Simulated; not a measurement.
# H on a two-dimensional sheet of WS₂: a line through a two-coordinate scan, part 2 of 2

One line of a two-coordinate grid on H on a two-dimensional sheet of WS₂ (3 atoms of substrate and one adsorbate in a 1 × 1 cell): position of H4 along the long diagonal of the hexagonal surface cell, from above S3 is varied, at height of H4 above the plane of S3 = 1.06 Å.

DFT PBE+D3(BJ), scalar-relativistic, plane waves, PAW. The steps go on from the part before.

**7. Point (2.43 Å, 1.06 Å)**

File input.yaml:

```yaml
crystal:
  lattice:
    - [3.1595457183, 0.0, 0.0]
    - [-1.5797728592, 2.7362468565, 0.0]
    - [0.0, 0.0, 20.1521286713]
  atoms:
    - { symbol: S, position: [0.3333333333, 0.6666666667, 0.1984901975] }
    - { symbol: W, position: [0.6666666667, 0.3333333333, 0.2766985241] }
    - { symbol: S, position: [0.3333333333, 0.6666666667, 0.3549068581] }
    - { symbol: H, position: [0.7777777778, 0.2222222222, 0.4075067605], spin: 1.0 }
basis:
  ecutwfc: 420
kpoints:
  mp_grid: { grid: [9, 9, 1] }
hamiltonian:
  xc: pbe
  pseudopotentials: { kind: paw, paw: { folder: soft_1 } }
  dispersion: d3bj
scf:
  occupations: { method: gaussian, width: 0.05 }
output:
  forces: true
  eigenvalues: true
  populations: true
magnetization:
  spin_polarized: true
efield:
  axis: 3
  dipole_correction: true
  ramp_width: 0.04
```

On the command line:

```console
dft run input.yaml --threads 1 --pin off --max-ram 3072MiB --backend cpu --events-out ev --progress --plain --runs-dir out
```

Output (excerpt; [...] marks lines left out):

```text
Warning: RAYON_NUM_THREADS=1 ignored (pool sized by the plan → 1); use --threads N
[...]
Pseudopotentials: kind: paw
Pseudopotential: S, paw, valence charge 6, recommended cutoff 420 eV (normal), <dir>
Pseudopotential: W, paw, valence charge 14, recommended cutoff 420 eV (normal), <dir>
Pseudopotential: H, paw, valence charge 1, recommended cutoff 420 eV (normal), <dir>
Functional definition: PBE
[...]
Crystal: 4 atoms, lattice volume = 174.221 Å³
Basis set: ecut = 420 eV, 3367 PW (Γ), exchange–correlation on 48×48×270 points (8 copies of the dense FFT grid, shifted against one another)
Bands: 18, of which v1, the nominal top of the filled ones, is band 14 counted from 1 (13 counted from 0)
Symmetry: 2 space group operations
k-points: 25 of 81 (time reversal used)
[...]
Starting moments: Σ|m| = 1 μB on 1 of 4 sites
[...]
Fermi energy:    0.500058 eV
Dipole field:    D = 0.000096 V/Å  (p = 0.000092 e·Å, saw-weighted, corrected)
Work function:   Φ+ = 4.8016 eV   Φ− = 4.8036 eV
Levels:          The Fermi level and band energies are counted from a zero that moves with the ramp; work functions are not
[...]
--- Forces (eV/Å), atoms counted from 1 ---
  atom   1  S     -0.03535094     0.02040988    -0.01683676
  atom   2  W     -0.31946312     0.18444212    -1.31020289
  atom   3  S      0.02677673    -0.01545955     0.86176627
  atom   4  H      0.32803611    -0.18939173     0.46527868
[...]
--- Band table (eV; the first three rows and the last of 50) ---
  k-point 0 ↑: bands = ["-74.3908", "-38.7127", "-38.5101", "-38.5080", "-15.7647", "-14.0403", "-7.7283", "-3.9772", "-3.4931", "-3.4266", "-2.2690", "-2.2089", "-1.0558", "1.8636", "2.0102", "2.1732", "2.4819", "2.5956"]
[...]
--- Löwdin populations: 4 sites ---
  site symbol       q [e]    m [muB]
     0      S      6.0809     0.0270
     1      W     13.6172     0.2669
     2      S      5.9906     0.0380
     3      H      1.0317     0.4582
  spilling = 0.010355 (of n_electrons = 27.000000)
```

It took 26 s on 1 thread of Arm Neoverse V2, shared host; peak memory 0.43 GiB.

Read from this run: work function 4.80 eV.

**8. Grid point (3.04 Å, 1.06 Å)**

input.yaml, as its differences from that of step 7:

```diff
@@ -9,3 +9,3 @@
     - { symbol: S, position: [0.3333333333, 0.6666666667, 0.3549068581] }
-    - { symbol: H, position: [0.7777777778, 0.2222222222, 0.4075067605], spin: 1.0 }
+    - { symbol: H, position: [0.8888888889, 0.1111111111, 0.4075067605], spin: 1.0 }
 basis:
```

On the command line:

```console
dft run input.yaml --threads 1 --pin off --max-ram 3072MiB --backend cpu --events-out ev --progress --plain --runs-dir out
```

Output (excerpt; [...] marks lines left out):

```text
Warning: RAYON_NUM_THREADS=1 ignored (pool sized by the plan → 1); use --threads N
[...]
Pseudopotentials: kind: paw
Pseudopotential: S, paw, valence charge 6, recommended cutoff 420 eV (normal), <dir>
Pseudopotential: W, paw, valence charge 14, recommended cutoff 420 eV (normal), <dir>
Pseudopotential: H, paw, valence charge 1, recommended cutoff 420 eV (normal), <dir>
Functional definition: PBE
[...]
Crystal: 4 atoms, lattice volume = 174.221 Å³
Basis set: ecut = 420 eV, 3367 PW (Γ), exchange–correlation on 48×48×270 points (8 copies of the dense FFT grid, shifted against one another)
Bands: 18, of which v1, the nominal top of the filled ones, is band 14 counted from 1 (13 counted from 0)
Symmetry: 2 space group operations
k-points: 25 of 81 (time reversal used)
[...]
Starting moments: Σ|m| = 1 μB on 1 of 4 sites
[...]
Fermi energy:    0.377223 eV
Dipole field:    D = 0.004316 V/Å  (p = 0.004155 e·Å, saw-weighted, corrected)
Work function:   Φ+ = 4.8654 eV   Φ− = 4.9524 eV
Levels:          The Fermi level and band energies are counted from a zero that moves with the ramp; work functions are not
[...]
--- Forces (eV/Å), atoms counted from 1 ---
  atom   1  S     -0.08530935     0.04925337    -0.05651292
  atom   2  W     -0.37449556     0.21621511    -1.20195106
  atom   3  S      0.36129609    -0.20859440     1.16577903
  atom   4  H      0.09850431    -0.05687149     0.09268133
[...]
--- Band table (eV; the first three rows and the last of 50) ---
  k-point 0 ↑: bands = ["-74.3000", "-38.6019", "-38.4260", "-38.4137", "-15.7225", "-14.0111", "-7.6230", "-3.9003", "-3.4374", "-3.3623", "-2.1979", "-2.1420", "-1.0240", "1.9033", "2.0223", "2.4464", "2.5414", "2.6665"]
[...]
--- Löwdin populations: 4 sites ---
  site symbol       q [e]    m [muB]
     0      S      6.0828     0.0409
     1      W     13.6310     0.1591
     2      S      5.9629     0.0145
     3      H      1.0444     0.2598
  spilling = 0.010329 (of n_electrons = 27.000000)
```

Wall time 30 s (1 thread of Arm Neoverse V2, shared host); peak memory 0.43 GiB.

From the log: work function 4.87 eV (top face), 4.95 eV (bottom face).

**9. Point (3.65 Å, 1.06 Å)**

input.yaml, as its differences from that of step 8:

```diff
@@ -9,3 +9,3 @@
     - { symbol: S, position: [0.3333333333, 0.6666666667, 0.3549068581] }
-    - { symbol: H, position: [0.8888888889, 0.1111111111, 0.4075067605], spin: 1.0 }
+    - { symbol: H, position: [1.0, 0.0, 0.4075067605], spin: 1.0 }
 basis:
```

On the command line:

```console
dft run input.yaml --threads 1 --pin off --max-ram 3072MiB --backend cpu --events-out ev --progress --plain --runs-dir out
```

Output (excerpt; [...] marks lines left out):

```text
[...]
this state was not tested for a lower state beside it, because the mixer in use, unlike msr1, does not test its closes by its own steps (another_mixer; see scf.mixing.algorithm and scf.lower_state_search)
SCF converged after 17 iterations
Magnetization: 0.8272 μB (13.9136 up, 13.0864 down)
Absolute magnetization: 0.8336 μB (∫|ρ↑−ρ↓|, with the PAW one-centre terms)
Spin contamination: 0.0095 ħ² per cell (⟨S²⟩ above its minimum at these occupations)
Per-site moments (μB) at R_I (Å): [(0.03218998994923034, 0.9944206326409061), (0.16067448298870782, 0.9944206326409061), (0.05137861048649021, 0.8702847130185265), (0.3592169074182767, 0.8702847130185265)]
Free energy (F): -12207.267473 eV
[...]
E sigma→0 (E₀):  -12207.266057 eV
Entropy (-TS):   -0.002831 eV (-0.708 meV/atom)
Fermi energy:    0.292683 eV
Dipole field:    D = -0.001300 V/Å  (p = -0.001251 e·Å, saw-weighted, corrected)
Work function:   Φ+ = 5.0007 eV   Φ− = 4.9745 eV
Levels:          The Fermi level and band energies are counted from a zero that moves with the ramp; work functions are not
[...]
--- Forces (eV/Å), atoms counted from 1 ---
  atom   1  S     -0.00000000     0.00000000    -0.10010428
  atom   2  W     -0.00000000    -0.00000000    -0.79302310
  atom   3  S      0.00000000     0.00000000     0.86878069
  atom   4  H      0.00000000     0.00000000     0.02430734
[...]
--- Band table (eV; the first three rows and the last of 24) ---
  k-point 0 ↑: bands = ["-74.3886", "-38.6940", "-38.5056", "-38.5056", "-15.6720", "-14.0152", "-7.5777", "-3.9012", "-3.4246", "-3.4246", "-2.1907", "-2.1907", "-1.1160", "1.9872", "2.1615", "2.1615", "2.4884", "2.4884"]
[...]
--- Löwdin populations: 4 sites ---
  site symbol       q [e]    m [muB]
     0      S      6.0872     0.0598
     1      W     13.6138     0.2376
     2      S      5.9802     0.0286
     3      H      1.0470     0.4695
  spilling = 0.010066 (of n_electrons = 27.000000)
```

Run time: 14 s. Hardware: 1 thread of Arm Neoverse V2, shared host; peak memory 0.37 GiB.

This gives work function 5.00 eV (top face), 4.97 eV (bottom face).

**10. Grid point (4.26 Å, 1.06 Å)**

input.yaml, as its differences from that of step 9:

```diff
@@ -9,3 +9,3 @@
     - { symbol: S, position: [0.3333333333, 0.6666666667, 0.3549068581] }
-    - { symbol: H, position: [1.0, 0.0, 0.4075067605], spin: 1.0 }
+    - { symbol: H, position: [1.1111111111, -0.1111111111, 0.4075067605], spin: 1.0 }
 basis:
```

On the command line:

```console
dft run input.yaml --threads 1 --pin off --max-ram 3072MiB --backend cpu --events-out ev --progress --plain --runs-dir out
```

Output (excerpt; [...] marks lines left out):

```text
[...]
WARN: the starting moments were not kept: the SCF closed with an absolute magnetisation of 1.8e-5 μB, where they sum to 1 μB in size (1 site). That is at most 0.1 of that sum. Measured as dr2_m measures the in/out step, that magnetisation stands 6.7e-11 eV from none, at or under the [...]
this state was not tested for a lower state beside it, because the mixer in use, unlike msr1, does not test its closes by its own steps (another_mixer; see scf.mixing.algorithm and scf.lower_state_search)
SCF converged after 24 iterations
Magnetization: 0.0000 μB (13.5000 up, 13.5000 down)
Absolute magnetization: 0.0000 μB (∫|ρ↑−ρ↓|, with the PAW one-centre terms)
Spin contamination: 0.0000 ħ² per cell (⟨S²⟩ above its minimum at these occupations)
Per-site moments (μB) at R_I (Å): [(3.0866683024954587e-7, 0.9944206325825955), (5.9422085505627834e-6, 0.9944206325825955), (5.392404244871269e-7, 0.6654588843798906), (3.764474527969452e-6, 0.6654588843798906)]
Free energy (F): -12207.541245 eV
[...]
E sigma→0 (E₀):  -12207.540119 eV
Entropy (-TS):   -0.002251 eV (-0.563 meV/atom)
Fermi energy:    0.786135 eV
Dipole field:    D = 0.019220 V/Å  (p = 0.018505 e·Å, saw-weighted, corrected)
Work function:   Φ+ = 4.2769 eV   Φ− = 4.6643 eV
Levels:          The Fermi level and band energies are counted from a zero that moves with the ramp; work functions are not
[...]
--- Forces (eV/Å), atoms counted from 1 ---
  atom   1  S      0.07719004    -0.04456569    -0.04678059
  atom   2  W      0.65765337    -0.37969635    -1.33900718
  atom   3  S     -1.33239074     0.76925615     1.62350371
  atom   4  H      0.59754702    -0.34499393    -0.23771389
[...]
--- Band table (eV; the first three rows and the last of 50) ---
  k-point 0 ↑: bands = ["-74.1503", "-38.4449", "-38.2864", "-38.2346", "-15.6797", "-13.9318", "-7.6400", "-4.0151", "-3.2407", "-3.2210", "-2.0663", "-2.0241", "-0.8937", "1.5860", "2.3427", "2.6578", "2.6791", "3.2540"]
[...]
--- Löwdin populations: 4 sites ---
  site symbol       q [e]    m [muB]
     0      S      6.0792     0.0000
     1      W     13.6426     0.0000
     2      S      5.9503     0.0000
     3      H      1.0371     0.0000
  spilling = 0.010770 (of n_electrons = 27.000000)
```

It took 36 s on 1 thread of Arm Neoverse V2, shared host; peak memory 0.43 GiB.

From the log: work function 4.28 eV (top face), 4.66 eV (bottom face); dipole along +c 0.019 e·Å per cell.

**11. What came out**

This closing draws on all 2 parts.

```
position of H4 along the long diagonal of the hexagonal surface cell, from above S3 (Å)  step  energy (eV)  slope (eV per Å)  magnetic moment (μB per cell)  dipole moment (e·Å)
                                                                                   0.00     3         2.35              0.00                           0.00                0.098
                                                                                   0.61     4         0.65             −2.64                           0.00                0.081
                                                                                   1.22     5         0.42              0.92                           0.25                0.018
                                                                                   1.82     6         0.63              0.00                           0.98               −0.012
                                                                                   2.43     7         0.49             −0.38                           0.83                0.000
                                                                                   3.04     8         0.25             −0.11                           0.50                0.004
                                                                                   3.65     9         0.27              0.00                           0.83               −0.001
                                                                                   4.26    10         0.00             −0.69                           0.00                0.018
                                                                                   4.86     –         0.53              3.18                           0.00                0.078
```

Energies count from the lowest point of the line. Rows without a step come from runs not printed here or follow by symmetry. Slopes come from the forces (and the stress, where the cell changes), not from differences of energies.

The lowest point of the line is at 4.26 Å. The line crosses 3 dips; the next, at 3.04 Å, lies 0.25 eV higher. The highest point computed, at 0.00 Å, lies 2.35 eV above the lowest. This is one cut through a surface in two coordinates; it holds the lowest point sampled, which need not be a minimum. Between some neighbouring points the energy changes steeply, from close contacts of the rigid frames or a change of state; the map doesn't tell which. The host is rigid and the atom is kept to this plane, so wells and barriers of the map are not those of diffusion. The gap on the mesh closes on part of the grid. Spin-orbit coupling is left out for W. Where forces pass 15 eV/Å atoms stand far too close, the PAW spheres overlap strongly and those numbers are rough.
